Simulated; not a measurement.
# H₃NOSn: reading failed and doubtful runs

Aim: try 3 inputs for H₃NOSn as typed, read how each ends, and find what has to change.

Method: the settings change from run to run; program: unnamed code, Gaussian basis.

## Step 1: The molecule

The geometry comes from an earlier relaxation with PBE0-D4 in a triple-zeta def2 set; it is a stationary point. Sn takes a core potential in def2 sets; no spin-orbit term is included.

SMILES `[NH2][Sn][OH]`, 6 atoms, charge 0, spin multiplicity 1.

Atoms are counted from 1 here; the program's logs count them from 0.

Bond lengths: N1–Sn2 2.022 Å, N1–H4 1.009 Å, N1–H5 1.009 Å, Sn2–O3 1.984 Å, O3–H6 0.960 Å. Angles: Sn2–N1–H4 123.1°, Sn2–N1–H5 126.2°, H4–N1–H5 110.7°, N1–Sn2–O3 96.6°, Sn2–O3–H6 116.5°.

## Step 2: Attempt 1

in.yaml reads:

```yaml
crystal:
  periodic: [false, false, false]
  atoms:
    - {symbol: N, position_ang: [-0.651972, 0.039347, -0.837723]}
    - {symbol: h, position_ang: [0.664292, -1.311697, -0.110003]}
    - {symbol: O, position_ang: [1.247229, -0.240758, 1.454626]}
    - {symbol: H, position_ang: [-1.195893, -0.116652, -1.672630]}
    - {symbol: H, position_ang: [-0.862268, 0.942484, -0.438785]}
    - {symbol: H, position_ang: [0.840712, 0.623175, 1.558416]}
basis:
  gaussian: {orbitals: def2-mTZVPP}
magnetization: {spin_polarized: true, initial_magnetization: 0}
hamiltonian: {xc: {name: CAM-B3LYP}, dispersion: d4}
accuracy: high
```

Run with:

```bash
$ dft run in.yaml --threads 4 --pin off --events-out ev --progress --plain --max-ram 10444MiB
```

What it wrote:

```text
Error: YAML parse error: error: line 5 column 16: `h` is not an element symbol (H … Og, case-exact)
 --> <input>:5:16
  |
3 |   atoms:
4 |     - {symbol: N, position_ang: [-0.651972, 0.039347, -0.837723]}
5 |     - {symbol: h, position_ang: [0.664292, -1.311697, -0.110003]}
  |                ^ `h` is not an element symbol (H … Og, case-exact)
6 |     - {symbol: O, position_ang: [1.247229, -0.240758, 1.454626]}
7 |     - {symbol: H, position_ang: [-1.195893, -0.116652, -1.672630]}
  |
```

It took 0.05 s on 4 threads of Arm Neoverse V2, shared host.

**Diagnosis.** The program refused the input. An element symbol is wrong. Fix: correct the symbol.

## Step 3: Attempt 2

in.yaml reads:

```yaml
crystal:
  periodic: [false, false, false]
  atoms:
    - {symbol: N, position_ang: [-0.651972, 0.039347, -0.837723]}
    - {symbol: Sn, position_ang: [0.664292, -1.311697, -0.110003]}
    - {symbol: O, position_ang: [1.247229, -0.240758, 1.454626]}
    - {symbol: H, position_ang: [-1.195893, -0.116652, -1.672630]}
    - {symbol: H, position_ang: [-0.862268, 0.942484, -0.438785]}
    - {symbol: H, position_ang: [0.840712, 0.623175, 1.558416]}
basis:
  gaussian: {orbitals: def2-SVPD, point_charges: [{charge: 2.00, position_ang: [5.953, 0.252, 0.038]}]}
total_charge: 1
magnetization: {spin_polarized: true, initial_magnetization: 1}
hamiltonian: {xc: {name: HF}}
correlation: {method: mp2, frozen_orbitals: {N: 0}}
```

The command is unchanged.

What it wrote:

```text
Functional definition: HF
  name "HF"
  cite "Fock, Z. Phys. 61, 126 (1930) doi:10.1007/BF01340294"
  parent pbe
  exchange = exact_x
  correlation = 0
Error: "frozen_orbitals" has no count for Sn
```

Run time: 0.05 s. Hardware: 4 threads of Arm Neoverse V2, shared host.

What is wrong: Refused before any calculation. Frozen orbitals are typed for one element alone, and the program wants a count for each. It also asks for charge 1 and multiplicity 2, another species or state than the molecule above. Cure: leave frozen_orbitals out, or give every element a count that its core really has, and remove the point charge, and set charge and spin to those of the species named.

## Step 4: Attempt 3

in.yaml reads:

```yaml
crystal:
  periodic: [false, false, false]
  atoms:
    - {symbol: N, position_ang: [-0.651972, 0.039347, -0.837723]}
    - {symbol: Sn, position_ang: [0.664292, -1.311697, -0.110003]}
    - {symbol: O, position_ang: [1.247229, -0.240758, 1.454626]}
    - {symbol: H, position_ang: [-1.195893, -0.116652, -1.672630]}
    - {symbol: H, position_ang: [-0.862268, 0.942484, -0.438785]}
    - {symbol: H, position_ang: [0.840712, 0.623175, 1.558416]}
basis:
  gaussian: {orbitals: STO-3G}
hamiltonian: {xc: {name: HF}, dispersion: d2}
```

Same command.

What it wrote:

```text
Error: YAML parse error: error: line 12 column 43: hamiltonian.dispersion: `d2` is not `none`, `rvv10`, `d3bj`, `d3bjatm`, `d4` or a map `{method: …, s8: …, a1: …, a2_bohr: …}` (numbers without units, a2 in bohr) or `{method: …, functional: …}`
  --> <input>:12:43
   |
10 | basis:
11 |   gaussian: {orbitals: STO-3G}
12 | hamiltonian: {xc: {name: HF}, dispersion: d2}
   |                                           ^ hamiltonian.dispersion: `d2` is not `none`, `rvv10`, `d3bj`, `d3bjatm`, `d4` or a map `{method: …, s8: …, a1: …, a2_bohr: …}` (numbers without units, a2 in bohr) or `{method: …, functional: …}`
```

Wall time 0.05 s (4 threads of Arm Neoverse V2, shared host).

What is wrong: Refused before any calculation. d2 isn't among the dispersion terms that the program offers. Fix: name d3bj, d3bjatm, d4 or rvv10, or leave the key out.

## Step 5: Summary

| attempt | level | ended | cause | time |
| --- | --- | --- | --- | --- |
| 1 | CAM-B3LYP/def2-mTZVPP | refused | an element symbol is wrong | 0.05 s |
| 2 | MP2/def2-SVPD | refused | frozen orbitals are typed for one element alone, and the program wants a count for each | 0.05 s |
| 3 | HF/STO-3G | refused | d2 isn't among the dispersion terms that the program offers | 0.05 s |

**Reading.** 3 refused. A refusal costs next to no computing time.
